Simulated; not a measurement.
# SiNi2: field gradients as cell or settings change, part 2 of 4

More tests of how the quadrupolar parameters of SiNi2 respond to changes of cell, atoms or settings. The cell is an entry of the Crystallography Open Database (COD). Its positions were relaxed in an earlier run. Planned: ions relaxed at fixed cell; a check of grid; functional r2SCAN at the relaxed positions; a check of hubbard with ecutwfc.

DFT, PBE, plane-wave PAW, default files, scalar-relativistic, as far as a step names no other. Earlier steps stand in the parts before.

### 3 Settings changed: kpoints.mp_grid.grid = [11, 11, 8]

input.yaml reads:

```yaml
crystal:
  lattice:
    - [3.8050014457, 0.0, 0.0]
    - [-1.9025007228, 3.2952279134, 0.0]
    - [0.0, 0.0, 4.89]
  atoms:
    - { symbol: Si, position: [0.3333333333, 0.6666666667, 0.75] }
    - { symbol: Si, position: [0.6666666667, 0.3333333333, 0.25] }
    - { symbol: Ni, position: [0.0, 0.0, 0.0], spin: 1.5 }
    - { symbol: Ni, position: [0.0, 0.0, 0.5], spin: 1.5 }
    - { symbol: Ni, position: [0.3333333333, 0.6666666667, 0.25], spin: 1.5 }
    - { symbol: Ni, position: [0.6666666667, 0.3333333333, 0.75], spin: 1.5 }
magnetization:
  spin_polarized: true
kpoints:
  mp_grid: { grid: [11, 11, 8] }
scf:
  occupations: { method: fermi_dirac, width: 0.05 }
hamiltonian:
  xc: pbe
  pseudopotentials: { kind: paw }
output:
  forces: true
  stress: true
  populations: true
  efg: { quadrupole_moments_barn: { Ni: 0.162 }, contact_densities: true }
```

Command:

```bash
> dft run input.yaml --threads 1 --pin off --max-ram 3072MiB --backend cpu --events-out ev --progress --plain --runs-dir out
```

What it wrote:

```text
Warning: RAYON_NUM_THREADS=1 ignored (pool sized by the plan → 1); use --threads N
Engine: dft, x86_64-unknown-linux-gnu
Pseudopotentials: kind: paw
Pseudopotential: Si, paw, valence charge 4, recommended cutoff 420 eV (normal), Si.paw
Pseudopotential: Ni, paw, valence charge 18, recommended cutoff 420 eV (normal), Ni.paw
Functional definition: PBE
  parameter kappa = 0.804
  parameter beta = 0.06672455060314922
  exchange = pbe_x(kappa = kappa, mu = beta*pi^2/3)
  correlation = pbe_c(beta = beta)
Crystal: 6 atoms, lattice volume = 61.313 Å³
Basis set: ecut = 420 eV, 1205 PW (Γ), exchange–correlation on 54×54×72 points (8 copies of the dense FFT grid, shifted against one another)
Bands: 52, of which v1, the nominal top of the filled ones, is band 40 counted from 1 (39 counted from 0)
Symmetry: 24 space group operations
Space group: P63/mmc (ITA 194), of the structure as read, at distance tolerance 3.9e-5 Å
Magnetic group: BNS 194.263 (UNI 1493), of the structure as read, at distance tolerance 3.9e-5 Å
k-points: 80 of 968
Non-local potential: Si, projectors of the file, l = 0: 2, l = 1: 2, l = 2: 2
Non-local potential: Ni, projectors of the file, l = 0: 3, l = 1: 2, l = 2: 3, l = 3: 1
PAW form: soft (Blöchl's): semilocal exchange-correlation on the pseudo side does not see the compensation charge
PAW one-centre angular grid: Si, 110 points (default); XC on 64 Gauss nodes
PAW one-centre angular grid: Ni, 590 points (default); XC on 64 Gauss nodes
Initial density: superposition of atomic densities (chi_scale 0.1, normalization cell)
Starting moments: Σ|m| = 6 μB on 4 of 6 sites
Initial wavefunctions: pseudopotential atomic-orbital guess
Functional: x = pbe(κ = 0.804, μ = 0.2195149727645171), c = pbe(β = 0.06672455060314922)
SCF iter   1: F=—  HF=-24627.940694 eV  |F-HF|=—  |Δ(HF+E_count)|=         —  Δρ=1.82e-1 (↑1.82e-1 ↓1.01e-1)  dr2=3.28e0  dr2_m=1.09e1  M=1.041 μB ∫|m|=1.351 μB  β_m=0.30  ethr=3.10e-3  ⟨swp⟩=6.4  Hψ=30464  notcnv=0  defer=42
Mixer restart at iter 1: flushing history
preconditioner: auto → Kerker (q_TF=auto, 2.852 Å⁻¹)  [metal: Δε(μ)=0.005 eV  Ē_g=8.902 eV  σ=0.050 eV  W_gap=0.02  n_scr=22 (ndim 8)  ℏωp=32.9 eV  f_vac=0.000  D(μ)=3.42/eV (n_scr^D=22)]
spin=Collinear: Kerker preconditioning applied to the charge; magnetization (m = ρ↑ − ρ↓) channel mixes plain (no charge-response kernel on spin).
SCF iter   2: F=—  HF=-24627.189704 eV  |F-HF|=—  |Δ(HF+E_count)|=   7.51e-1  Δρ=1.26e-1 (↑9.39e-2 ↓1.26e-1)  dr2=7.79e-1  dr2_m=6.70e0  M=0.757 μB ∫|m|=0.979 μB  β_m=0.58  ethr=3.10e-3  ⟨swp⟩=2.2  Hψ=13297  notcnv=0  defer=669
SCF iter   3: F=—  HF=-24631.935205 eV  |F-HF|=—  |Δ(HF+E_count)|=    4.75e0  Δρ=5.75e-2 (↑5.71e-2 ↓5.75e-2)  dr2=2.82e-1  dr2_m=1.79e0  M=0.375 μB ∫|m|=0.512 μB  β_m=0.79  ethr=9.74e-4  ⟨swp⟩=3.0  Hψ=16573  notcnv=0  defer=669
SCF iter   4: F=—  HF=-24633.576891 eV  |F-HF|=—  |Δ(HF+E_count)|=    1.64e0  Δρ=3.07e-2 (↑3.07e-2 ↓3.04e-2)  dr2=1.62e0  dr2_m=5.19e-3  M=0.024 μB ∫|m|=0.055 μB  β_m=0.73  ethr=3.53e-4  ⟨swp⟩=3.0  Hψ=18043  notcnv=0  defer=703
SCF iter   5: F=—  HF=-24633.346607 eV  |F-HF|=—  |Δ(HF+E_count)|=   2.30e-1  Δρ=2.20e-2 (↑1.89e-2 ↓2.20e-2)  dr2=6.94e-1  dr2_m=2.13e-3  M=0.017 μB ∫|m|=0.035 μB  β_m=0.55  ethr=3.53e-4  ⟨swp⟩=3.0  Hψ=16887  notcnv=0  defer=703
SCF iter   6: F=—  HF=-24633.224557 eV  |F-HF|=—  |Δ(HF+E_count)|=   1.22e-1  Δρ=5.62e-3 (↑5.62e-3 ↓3.35e-3)  dr2=1.84e-2  dr2_m=1.15e-3  M=0.013 μB ∫|m|=0.023 μB  β_m=0.78  ethr=3.53e-4  ⟨swp⟩=3.0  Hψ=14815  notcnv=0  defer=739
SCF iter   7: F=—  HF=-24633.235204 eV  |F-HF|=—  |Δ(HF+E_count)|=   1.06e-2  Δρ=3.48e-3 (↑1.27e-3 ↓3.48e-3)  dr2=7.32e-3  dr2_m=1.06e-3  M=-0.006 μB ∫|m|=0.011 μB  β_m=0.89  ethr=2.30e-5  ⟨swp⟩=2.0  Hψ=13280  notcnv=0  defer=739
SCF iter   8: F=—  HF=-24633.237295 eV  |F-HF|=—  |Δ(HF+E_count)|=   2.09e-3  Δρ=2.78e-4 (↑1.98e-4 ↓2.78e-4)  dr2=8.27e-5  dr2_m=4.78e-6  M=0.001 μB ∫|m|=0.002 μB  β_m=0.94  ethr=9.15e-6  ⟨swp⟩=2.0  Hψ=12379  notcnv=0  defer=739
SCF iter   9: F=—  HF=-24633.237327 eV  |F-HF|=—  |Δ(HF+E_count)|=   3.24e-5  Δρ=1.84e-4 (↑1.56e-4 ↓1.84e-4)  dr2=5.17e-5  dr2_m=1.58e-7  M=0.000 μB ∫|m|=0.000 μB  β_m=0.97  ethr=1.03e-7  ⟨swp⟩=2.0  Hψ=12185  notcnv=0  defer=739
SCF iter  10: F=—  HF=-24633.237323 eV  |F-HF|=—  |Δ(HF+E_count)|=   4.54e-6  Δρ=2.69e-5 (↑2.51e-5 ↓2.69e-5)  dr2=1.32e-6  dr2_m=1.06e-9  M=0.000 μB ∫|m|=0.000 μB  β_m=0.87  ethr=6.46e-8  ⟨swp⟩=1.8  Hψ=9301  notcnv=0  defer=739
SCF iter  11: F=—  HF=-24633.237323 eV  |F-HF|=—  |Δ(HF+E_count)|=   2.55e-7  Δρ=2.13e-5 (↑2.13e-5 ↓1.99e-5)  dr2=7.15e-7  dr2_m=7.04e-10  M=0.000 μB ∫|m|=0.000 μB  β_m=0.93  ethr=1.66e-9  ⟨swp⟩=2.0  Hψ=12992  notcnv=0  defer=739
SCF iter  12: F=—  HF=-24633.237323 eV  |F-HF|=—  |Δ(HF+E_count)|=   5.45e-8  Δρ=9.39e-6 (↑8.92e-6 ↓9.39e-6)  dr2=1.35e-7  dr2_m=9.07e-11  M=0.000 μB ∫|m|=0.000 μB  β_m=0.78  ethr=8.94e-10  ⟨swp⟩=1.7  Hψ=9318  notcnv=0  defer=739
SCF iter  13: F=-24633.237323 eV  HF=-24633.237323 eV  |F-HF|=8.66e-10  |Δ(HF+E_count)|=   2.66e-8  Δρ=8.79e-7 (↑8.79e-7 ↓8.54e-7)  dr2=1.46e-9  dr2_m=8.85e-13  M=-0.000 μB ∫|m|=0.000 μB  ethr=1.25e-10  ⟨swp⟩=8.6  Hψ=36060  notcnv=0
SCF 1 converged in 13 iterations: F = -24633.237323 eV  dr2 = 1.46e-9
WARN: the starting moments were not kept: the SCF closed with an absolute magnetisation of 7.6e-7 μB, where they sum to 6 μB in size (4 sites). That is at most 0.1 of that sum. Measured as dr2_m measures the in/out step, that magnetisation stands 7.0e-14 eV from none, at or under the dr2_threshold of 1.0e-7 eV: it is no larger than a step whose dr2_m would equal this threshold. The system may hold no moment; this SCF shows only that its start led to no more than that. To try another start: raise the starting moments (crystal.atoms[].spin, magnetization.per_species, magnetization.initial_magnetization, or on a non-collinear deck that types none of these the spinor_matrix: blocks that start its atoms; where the total moment is fixed, keep their sum and leave initial_magnetization as it is; typed ones take the place of any that the run laid by itself, positive ones on a crystal's lanthanoids without a Hubbard term where scf.initial_density.shell_occupations: [] is typed) or, if the notice of its spin-set hold's release reads "site moments contracting" or "site moments show no strong build", lengthen the hold (scf.mixing.spin_hold: { on: { confirm: 4 } }). Each may lead to a state that holds a moment. A second SCF, from the converged charge density, with the starting moments and any scf.initial_density.shell_occupations laid on it anew, would have followed, and was not run: the deck does not ask for one (magnetization.retry_lost_moments is false, the default). To let it run, set magnetization.retry_lost_moments: true and run the deck again, where that key's refused combinations let it; where memory then withholds it, that run's warning says so.
SCF converged after 13 iterations
Magnetization: -0.0000 μB (40.0000 up, 40.0000 down)
Absolute magnetization: 0.0000 μB (∫|ρ↑−ρ↓|, with the PAW one-centre terms)
Spin contamination: 0.0000 ħ² per cell (⟨S²⟩ above its minimum at these occupations)
Per-site moments (μB) at R_I (Å): [(-2.1160211426555505e-8, 0.9061876761867482), (-2.1160211508405087e-8, 0.9061876761867482), (3.501700008298359e-8, 1.0085625), (3.50169997978257e-8, 1.0085625), (8.781898535401632e-8, 0.9061876761867482), (8.781898539257648e-8, 0.9061876761867482)]
Free energy (F): -24633.237323 eV
Harris-Foulkes:  -24633.237323 eV  (|F-HF|=8.66e-10)
Internal energy: -24633.209093 eV  (E = F + TS)
E sigma→0 (E₀):  -24633.223208 eV
Entropy (-TS):   -0.028229 eV (-4.705 meV/atom)
Fermi energy:    18.639077 eV
--- Per-component energies (eV) ---
  E_band       = -1043.699819
  E_kinetic    = 1237.918742
  E_local      = -15540.749232  (includes V_loc(G=0)·N_el)
  E_nonlocal   = 2597.156439
  E_hartree    = 6662.815297
  E_xc         = -460.119242
  E_vxc        = -545.267105  (∫ρ·V_xc dr)
  E_paw        = -7551.136350  (= ΣΔE_a)
  E_vpaw       = -2118.392593  (= ΣTr[D̂ρ^β])
  E_aug_tail   = 0.002075  (compensation charges beyond the density's cutoff)
  E_ewald      = -11579.096823
  E_smearing   = -0.028229  (= −TS)
  E_closure    = 0.000000  (closes the sum)
  Σ components = -24633.237323   (vs F -24633.237323, Δ=0.00e0)
--- Forces (eV/Å), atoms counted from 1 ---
  atom   1  Si    -0.00000000    -0.00000000     0.00000000
  atom   2  Si     0.00000000     0.00000000    -0.00000000
  atom   3  Ni     0.00000000     0.00000000    -0.00000000
  atom   4  Ni     0.00000000    -0.00000000     0.00000000
  atom   5  Ni    -0.00000000    -0.00000000     0.00000000
  atom   6  Ni     0.00000000     0.00000000    -0.00000000
  max |Σ_I F_I| component: 3.24e-17 eV/Å
--- Stress (GPa, compression-positive) ---
       20.585830       0.000000       0.000000
       -0.000000      20.585830      -0.000000
        0.000000      -0.000000      15.080808
  P = ⅓ Tr σ = 18.7508 GPa (187.508 kbar)
--- PAW observables at the nuclei: V_zz in 10²¹ V/m², potentials from the cell's mean, atoms counted from 1 ---
  atom   1  Si V_zz =    +4.095250   η = 0.0000   by run symmetry: allowed
            electrostatic potential = -1369.537104 V   contact ρ = 12808.663080 e/Å³   contact ρ_s (e/Å³): all electrons -0.000000, valence -0.000000
  atom   2  Si V_zz =    +4.095250   η = 0.0000   by run symmetry: allowed
            electrostatic potential = -1369.537104 V   contact ρ = 12808.663080 e/Å³   contact ρ_s (e/Å³): all electrons -0.000000, valence -0.000000
  atom   3  Ni V_zz =    -1.373614   η = 0.0000   by run symmetry: allowed   C_q = -5.3806 MHz
            electrostatic potential = -3577.030478 V   contact ρ = 130400.150236 e/Å³   contact ρ_s (e/Å³): all electrons -0.000000, valence -0.000001
  atom   4  Ni V_zz =    -1.373614   η = 0.0000   by run symmetry: allowed   C_q = -5.3806 MHz
            electrostatic potential = -3577.030478 V   contact ρ = 130400.150236 e/Å³   contact ρ_s (e/Å³): all electrons -0.000000, valence -0.000001
  atom   5  Ni V_zz =    +1.457153   η = 0.0000   by run symmetry: allowed   C_q = +5.7079 MHz
            electrostatic potential = -3576.878913 V   contact ρ = 130408.726594 e/Å³   contact ρ_s (e/Å³): all electrons +0.000002, valence +0.000002
  atom   6  Ni V_zz =    +1.457153   η = 0.0000   by run symmetry: allowed   C_q = +5.7079 MHz
            electrostatic potential = -3576.878913 V   contact ρ = 130408.726594 e/Å³   contact ρ_s (e/Å³): all electrons +0.000002, valence +0.000002
--- Band table (eV; the first three rows and the last of 160) ---
  k-point 0 ↑: bands = ["-85.0393", "-85.0379", "-84.7873", "-84.7737", "-45.5205", "-45.5205", "-45.5148", "-45.5148", "-45.3647", "-45.3609", "-45.2916", "-45.1817", "-45.1817", "-45.1756", "-45.1756", "-45.1449", "5.4752", "10.0729", "11.7286", "13.1610", "13.1610", "14.3898", "14.3898", "14.4468", "14.5478", "14.5478", "15.1463", "15.1463", "16.4682", "16.4682", "16.6529", "17.1387", "17.1387", "17.1747", "17.1747", "17.2907", "17.9829", "17.9829", "18.7545", "21.5021", "21.5021", "21.6573", "21.7046", "21.7046", "22.0505", "23.0759", "23.0759", "24.7305", "27.1325", "27.1325", "28.1870", "28.1870"]
  k-point 1 ↑: bands = ["-85.0392", "-85.0380", "-84.7868", "-84.7742", "-45.5203", "-45.5203", "-45.5150", "-45.5150", "-45.3648", "-45.3612", "-45.2859", "-45.1814", "-45.1814", "-45.1759", "-45.1759", "-45.1504", "5.5726", "9.5646", "12.1718", "13.1823", "13.1823", "14.1950", "14.1950", "14.4629", "14.7182", "14.7182", "15.1405", "15.1405", "16.5327", "16.5327", "16.6214", "17.1358", "17.1358", "17.1743", "17.1743", "17.3287", "17.9306", "17.9306", "18.9044", "21.6046", "21.6046", "21.6562", "21.7280", "21.7280", "21.9020", "22.9654", "22.9654", "24.8874", "26.2201", "26.2201", "28.6824", "28.8149"]
  k-point 2 ↑: bands = ["-85.0391", "-85.0381", "-84.7853", "-84.7757", "-45.5197", "-45.5197", "-45.5156", "-45.5156", "-45.3648", "-45.3618", "-45.2697", "-45.1808", "-45.1808", "-45.1765", "-45.1765", "-45.1662", "5.8626", "8.6684", "12.8882", "13.2470", "13.2470", "13.9417", "13.9417", "14.4692", "14.8996", "14.8996", "15.1282", "15.1282", "16.5671", "16.7086", "16.7086", "17.1301", "17.1301", "17.1740", "17.1740", "17.2836", "17.7813", "17.7813", "19.4825", "21.6001", "21.6892", "21.8010", "21.8010", "21.9075", "21.9075", "22.7061", "22.7061", "25.0577", "25.0577", "25.0922", "27.6230", "27.9974"]
  k-point 79 ↓: bands = ["-85.0381", "-85.0381", "-84.7809", "-84.7809", "-45.5214", "-45.5214", "-45.5187", "-45.5187", "-45.3679", "-45.3679", "-45.2153", "-45.2153", "-45.1830", "-45.1830", "-45.1695", "-45.1695", "9.4779", "9.4779", "11.5014", "11.5014", "12.5920", "12.5920", "14.4371", "14.4371", "15.2200", "15.2200", "15.5450", "15.5450", "15.9233", "15.9233", "16.1974", "16.1974", "16.8419", "16.8419", "17.1313", "17.1313", "17.1849", "17.1849", "17.5182", "17.5182", "18.4798", "18.4798", "24.1707", "24.1707", "24.9699", "24.9699", "26.3955", "26.3955", "27.4625", "27.4625", "28.2089", "28.2089"]
--- Löwdin populations: 6 sites ---
  site symbol       q [e]    m [muB]
     0     Si      4.4170    -0.0000
     1     Si      4.4170    -0.0000
     2     Ni     17.5497     0.0000
     3     Ni     17.5497     0.0000
     4     Ni     17.5900     0.0000
     5     Ni     17.5900     0.0000
  spilling = 0.011082 (of n_electrons = 80.000000)
```

Run time: 30 s. Hardware: 1 thread of Intel Xeon 6975P-C (Granite Rapids), shared host; peak memory 0.72 GiB.

State: no gap over 0.1 eV on the mesh, largest force 0.000 eV/Å, pressure 18.8 GPa.

What changed since step 2 (V_zz in 10²¹ V/m²):

| site | atoms | V_zz, PBE relaxed | V_zz, new settings | η, PBE relaxed | η, new settings |
| --- | --- | --- | --- | --- | --- |
| Si | 1, 2 | 4.07 | 4.10 | 0.00 | 0.00 |
| Ni3 | 3, 4 | -1.44 | -1.37 | 0.00 | 0.00 |
| Ni5 | 5, 6 | 1.36 | 1.46 | 0.00 | 0.00 |

The sizes of the gradients above 0.15 moved by 5 % in the median, 7 % at the site that moves most (small gradients counted from 0.15; Ni5, 1.36 to 1.46). The free energy moved by +0.2 meV/atom. These settings are under the usual standard, and the error shows.

[end of part 2 of 4]
